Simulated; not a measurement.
# TaHO (singlet): one geometry, many settings at distance Ta1–O2 = 1.934 Å

Aim: run TaHO (singlet) at one geometry under a spread of methods and options, and see what each costs and gives.

Method: the settings change from run to run; program: unnamed code, Gaussian basis.

32 further runs of the same task are left out: 10 for a known fault of the program, 3 for a mislabelled method, 14 that didn't finish, 5 set aside as unsound or not needed.

## Step 1: What is computed

The geometry derives from a PBE0/def2-TZVP stationary point (not a proven minimum). One bond is set to the value named and the two fragments are kept rigid. No spin-orbit coupling is included. Elements past krypton take def2 core potentials.

3 atoms, charge 0, spin multiplicity 1.

Atoms are counted from 1 here; the program's logs count them from 0.

Bond lengths: Ta1–O2 1.934 Å, O2–H3 0.954 Å. Angles: Ta1–O2–H3 180.0°.

Coordinates:

| atom | x (Å) | y (Å) | z (Å) |
| --- | --- | --- | --- |
| Ta1 | 0.0000 | 0.0000 | 1.6072 |
| O2 | 0.0000 | 0.0000 | -0.3268 |
| H3 | 0.0000 | 0.0000 | -1.2804 |

## Step 2: HF/def2-SVP

in.yaml

```yaml
crystal:
  periodic: [false, false, false]
  atoms:
    - {symbol: Ta, position_ang: [0.000000, 0.000000, 1.607200]}
    - {symbol: O, position_ang: [0.000000, 0.000000, -0.326800]}
    - {symbol: H, position_ang: [0.000000, 0.000000, -1.280400]}
basis:
  gaussian: {orbitals: def2-SVP, fitting: {mean_field: def2-universal-jkfit}}
magnetization: {spin_polarized: false}
hamiltonian: {xc: hf}
output: {orbitals: {seedname: orbitals}}
```

Launch:

```bash
> dft run in.yaml --threads 1 --pin off --events-out ev --progress --plain --max-ram 2393MiB
```

The program printed:

```text
Functional definition: HF
  name "HF"
  cite "Fock, Z. Phys. 61, 126 (1930) doi:10.1007/BF01340294"
  parent pbe
  exchange = exact_x
  correlation = 0
322 factors; integrals over basis functions are off by at most 1.6e-1 eV
mean field evaluation 1: about -3579.7595 eV, gradient 3.7e1 eV
mean field evaluation 2: about -3580.9255 eV, gradient 3.2e1 eV
mean field evaluation 4: about -3582.9102 eV, gradient 7.0e-1 eV
mean field evaluation 8: about -3581.8617 eV, gradient 7.8e0 eV
mean field evaluation 16: about -3582.8848 eV, gradient 8.4e-1 eV
mean field evaluation 32: about -3576.0516 eV, gradient 1.6e1 eV
mean field evaluation 64: about -3580.7705 eV, gradient 3.8e0 eV
mean field -3582.91606056 eV, -131.6697366378 hartree, gradient 2.3e-5 eV, S^2 0.000000; 0 other end points of the search recorded, 0 dependent functions left out
reference -3582.91606056 eV, -131.6697366378 hartree; 11, 11 occupied and 40, 40 virtual orbitals, 322 factors
Total energy: -3582.91606056 eV, -131.6697366378 hartree
```

Wall time 0.36 s (1 thread of Intel Xeon 6975P-C, shared host).

## Step 3: MP2 on RHF/def2-SVP

Changes to in.yaml since step 2:

```diff
@@ -7,5 +7,4 @@
 basis:
-  gaussian: {orbitals: def2-SVP, fitting: {mean_field: def2-universal-jkfit}}
+  gaussian: {orbitals: def2-SVP}
 magnetization: {spin_polarized: false}
-hamiltonian: {xc: hf}
-output: {orbitals: {seedname: orbitals}}
+correlation: {method: mp2, electrons: all}
```

Same command.

The program printed, shortened:

```text
Functional definition: HF
  name "HF"
  cite "Fock, Z. Phys. 61, 126 (1930) doi:10.1007/BF01340294"
  parent pbe
[...]
498 factors; integrals over basis functions are off by at most 1.1e-3 eV
[...]
mean field -3582.91740868 eV, -131.6697861804 hartree, gradient 1.5e-6 eV, S^2 0.000000; 10 other end points of the search recorded, 0 dependent functions left out; unrestricted orbitals would lower it
reference -3582.91740868 eV, -131.6697861804 hartree; 11, 11 occupied and 40, 40 virtual orbitals, 498 factors
second order -11.05015875 eV of doubles, -0.00000000 eV of singles
Total energy: -3593.96756743 eV, -132.0758720243 hartree
```

Run time: 0.96 s. Hardware: 1 thread of Intel Xeon 6975P-C, shared host.

## Step 4: CISD/def2-mTZVP

Changes to in.yaml since step 3:

```diff
@@ -7,4 +7,4 @@
 basis:
-  gaussian: {orbitals: def2-SVP}
-magnetization: {spin_polarized: false}
-correlation: {method: mp2, electrons: all}
+  gaussian: {orbitals: def2-mTZVP}
+correlation: {active_space: {ras: {orbitals: [10, 0, 52], electrons: 20, max_holes: 2, max_particles: 2}, fixed_orbitals: true}}
+accuracy: high
```

The command is unchanged.

The program printed:

```text
Functional definition: HF
  name "HF"
  cite "Fock, Z. Phys. 61, 126 (1930) doi:10.1007/BF01340294"
  parent pbe
  exchange = exact_x
  correlation = 0
1197 factors; integrals over basis functions are off by at most 1.0e-7 eV
mean field evaluation 1: about -3581.4902 eV, gradient 4.0e1 eV
mean field evaluation 2: about -3581.4902 eV, gradient 4.0e1 eV
mean field evaluation 4: about -3584.8908 eV, gradient 3.1e0 eV
mean field evaluation 8: about -3584.9548 eV, gradient 4.4e-4 eV
mean field evaluation 16: about -3583.4999 eV, gradient 8.8e-2 eV
mean field evaluation 32: about -3583.4961 eV, gradient 5.6e-1 eV
mean field evaluation 64: about -3581.0249 eV, gradient 5.7e0 eV
mean field evaluation 96: about -3583.5000 eV, gradient 2.2e-3 eV
mean field -3584.95476113 eV, -131.7446575021 hartree, gradient 2.5e-8 eV, S^2 0.000000; 9 other end points of the search recorded, 0 dependent functions left out
reference -3584.95476113 eV, -131.7446575021 hartree; 11, 11 occupied and 52, 52 virtual orbitals, 1197 factors
state -3595.55547969 eV, -132.1342267234 hartree
Total energy: -3595.55547969 eV, -132.1342267234 hartree
```

Wall time 11 s (1 thread of Intel Xeon 6975P-C, shared host).

From the report: 107,341 determinants.

## Step 5: CCSD/def2-SVP

in.yaml

```yaml
crystal:
  periodic: [false, false, false]
  atoms:
    - {symbol: Ta, position_ang: [0.000000, 0.000000, 1.607200]}
    - {symbol: O, position_ang: [0.000000, 0.000000, -0.326800]}
    - {symbol: H, position_ang: [0.000000, 0.000000, -1.280400]}
basis:
  gaussian: {orbitals: def2-SVP, fitting: {mean_field: def2-universal-jkfit}}
magnetization: {spin_polarized: false}
hamiltonian: {xc: {name: B3LYP}}
correlation: {method: ccsd, electrons: all}
```

Same command.

The program printed, shortened:

```text
Functional definition: B3LYP
  name "B3LYP"
  cite "Stephens, Devlin, Chabalowski & Frisch, J. Phys. Chem. 98, 11623 (1994) doi:10.1021/j100096a001"
  cite "Becke, Phys. Rev. A 38, 3098 (1988) doi:10.1103/PhysRevA.38.3098"
  cite "Lee, Yang & Parr, Phys. Rev. B 37, 785 (1988) doi:10.1103/PhysRevB.37.785"
  cite "Vosko, Wilk & Nusair, Can. J. Phys. 58, 1200 (1980) doi:10.1139/p80-159"
[...]
322 factors; integrals over basis functions are off by at most 1.6e-1 eV
[...]
mean field -3610.18335826 eV, -132.6717913459 hartree, gradient 3.7e-6 eV, S^2 0.000000; 2 other end points of the search recorded, 0 dependent functions left out; unrestricted orbitals would lower it
[...]
unrestricted determinant -3583.75415244 eV, -131.7005359463 hartree, S^2 1.4341
reference -3582.29977795 eV, -131.6470886697 hartree; 11, 11 occupied and 40, 40 virtual orbitals, 322 factors
second order -11.93663388 eV of doubles, -0.52573051 eV of singles
cycle   1  -11.21079385 eV  change     1.2e0 eV  update   1.8e-1
[...]
cycle  16  -11.93484706 eV  change    2.9e-6 eV  update   8.1e-6
Total energy: -3594.23462501 eV, -132.0856862092 hartree
```

Wall time 2 s (1 thread of Intel Xeon 6975P-C, shared host).

From the report: correlation -11.9348 eV; T1 0.014; largest double amplitude 0.09. The orbitals are Kohn-Sham ones, so correlation energy and T1 don't compare with those on Hartree-Fock orbitals.

## Step 6: CCSD on RHF/def2-SVP

in.yaml

```yaml
crystal:
  periodic: [false, false, false]
  atoms:
    - {symbol: Ta, position_ang: [0.000000, 0.000000, 1.607200]}
    - {symbol: O, position_ang: [0.000000, 0.000000, -0.326800]}
    - {symbol: H, position_ang: [0.000000, 0.000000, -1.280400]}
basis:
  gaussian: {orbitals: def2-SVP}
magnetization: {spin_polarized: false}
correlation: {method: ccsd, electrons: valence}
accuracy: high
scf: {lower_state_search: full}
output: {forces: true}
```

Launched as before.

The program printed, shortened:

```text
Functional definition: HF
  name "HF"
  cite "Fock, Z. Phys. 61, 126 (1930) doi:10.1007/BF01340294"
  parent pbe
[...]
989 factors; integrals over basis functions are off by at most 3.1e-9 eV
[...]
mean field -3582.91750163 eV, -131.6697895961 hartree, gradient 3.8e-8 eV, S^2 0.000000; 12 other end points of the search recorded, 0 dependent functions left out; unrestricted orbitals would lower it
determinant -3582.91750163 eV, -131.6697895961 hartree, with singles and doubles -3594.22870147 eV, -132.0854685232 hartree
determinant -3581.36140048 eV, -131.6126039336 hartree, with singles and doubles -3592.91876739 eV, -132.0373293338 hartree
determinant -3576.82468934 eV, -131.4458828743 hartree, with singles and doubles -3587.82350515 eV, -131.8500819000 hartree
1 core orbitals not correlated: weight in the atoms' cores, before any rotation towards them, 1.000 or more for the frozen orbitals, at most 0.000 for the correlated occupied ones
reference -3582.91750163 eV, -131.6697895961 hartree; 10, 10 occupied and 40, 40 virtual orbitals, 989 factors
second order -10.98459870 eV of doubles, -0.00000000 eV of singles
cycle   1  -11.31830178 eV  change   -7.1e-3 eV  update   4.2e-3
[...]
cycle  31  -11.32264756 eV  change   -1.3e-9 eV  update   2.4e-9
[...]
Total energy: -3594.24014919 eV, -132.0858892191 hartree
Atom 0 at     0.000000     0.000000     1.607200 Å, force     0.000000     0.000000    -3.175347 eV/Å
Atom 1 at     0.000000     0.000000    -0.326800 Å, force    -0.000000    -0.000000     3.345725 eV/Å
Atom 2 at     0.000000     0.000000    -1.280400 Å, force    -0.000000    -0.000000    -0.170377 eV/Å
Dipole moment:     0.000000     0.000000    -0.199304 e Å
```

It took 7.5 s on 1 thread of Intel Xeon 6975P-C, shared host.

From the report: correlation -11.3226 eV; T1 0.022; largest double amplitude 0.09.

## Step 7: BCCD on UHF/def2-SVP

in.yaml

```yaml
crystal:
  periodic: [false, false, false]
  atoms:
    - {symbol: Ta, position_ang: [0.000000, 0.000000, 1.607200]}
    - {symbol: O, position_ang: [0.000000, 0.000000, -0.326800]}
    - {symbol: H, position_ang: [0.000000, 0.000000, -1.280400]}
basis:
  gaussian: {orbitals: def2-SVP}
magnetization: {spin_polarized: true, initial_magnetization: 0}
correlation: {method: bccd, electrons: outside_noble_gas}
```

Launched as before.

The program printed, shortened:

```text
Functional definition: HF
  name "HF"
  cite "Fock, Z. Phys. 61, 126 (1930) doi:10.1007/BF01340294"
  parent pbe
[...]
498 factors; integrals over basis functions are off by at most 1.1e-3 eV
[...]
mean field -3583.75548506 eV, -131.7005849191 hartree, gradient 5.9e-10 eV, S^2 1.434148; 46 other end points of the search recorded, 0 dependent functions left out
determinant -3583.75548506 eV, -131.7005849191 hartree, with singles and doubles -3591.39610101 eV, -131.9813723764 hartree
determinant -3583.75546769 eV, -131.7005842809 hartree, with singles and doubles -3591.39616201 eV, -131.9813746183 hartree
determinant -3583.75536622 eV, -131.7005805520 hartree, with singles and doubles -3591.39712340 eV, -131.9814099484 hartree
determinant -3583.75534393 eV, -131.7005797326 hartree, with singles and doubles -3591.39725291 eV, -131.9814147080 hartree
[...]
determinant -3583.45942385 eV, -131.6897048705 hartree, with singles and doubles -3591.21645791 eV, -131.9747706141 hartree
determinant -3583.35541551 eV, -131.6858826343 hartree, with singles and doubles -3591.08617327 eV, -131.9699827422 hartree
determinant -3582.91740868 eV, -131.6697861804 hartree, with singles and doubles -3590.97700675 eV, -131.9659709463 hartree
[...]
5 core orbitals not correlated: weight in the atoms' cores, before any rotation towards them, 0.987 or more for the frozen orbitals, at most 0.009 for the correlated occupied ones
reference -3583.59892827 eV, -131.6948315634 hartree; 6, 6 occupied and 40, 40 virtual orbitals, 498 factors
second order -7.37856986 eV of doubles, -0.00000000 eV of singles
cycle   1  -7.95243913 eV  change    5.6e-2 eV  update   2.0e-2
[...]
cycle  15  -7.95785064 eV  change    3.2e-6 eV  update   9.1e-6
WARN: the results are in doubt because among natural orbitals the method converges to other amplitudes
Total energy: -3591.55677891 eV, -131.9872771804 hartree
In doubt: among natural orbitals the method converges to other amplitudes
```

Wall time 47 s (1 thread of Intel Xeon 6975P-C, shared host).

From the report: ⟨S²⟩ of the determinant 1.003 (pure singlet: 0.00); correlation -7.9579 eV; largest double amplitude 0.29. The determinant is far from a pure spin state, so its energy mixes those of several spin states (harmless only where they are near-degenerate, as at dissociation). Mind the lines of doubt at the end of the log.

## Step 8: All runs side by side

 † marks a result that the program doubts.

| level | correlated | functions | energy (eV) | time |
| --- | --- | --- | --- | --- |
| HF/def2-SVP |  | 51 | -3582.9161 | 0.36 s |
| MP2 on RHF/def2-SVP | all | 51 | -3593.9676 | 0.96 s |
| CISD/def2-mTZVP | valence | 63 | -3595.5555 | 11 s |
| CCSD/def2-SVP (on B3LYP orbitals) | all | 51 | -3594.2346 | 2 s |
| CCSD on RHF/def2-SVP | valence | 51 | -3594.2401 | 7.5 s |
| BCCD on UHF/def2-SVP † | outside noble gas | 51 | -3591.5568 | 47 s |

## Step 9: Outcome

| quantity | value |
| --- | --- |
| runs | 6 |
| quickest | HF/def2-SVP, 0.36 s |
| slowest | BCCD on UHF/def2-SVP †, 47 s |

In words: Total energies in different bases, with other cores or another treatment of relativity can't be set against each other. BCCD on UHF/def2-SVP † took 129 times as long as HF/def2-SVP; the jobs differ in more than the method.
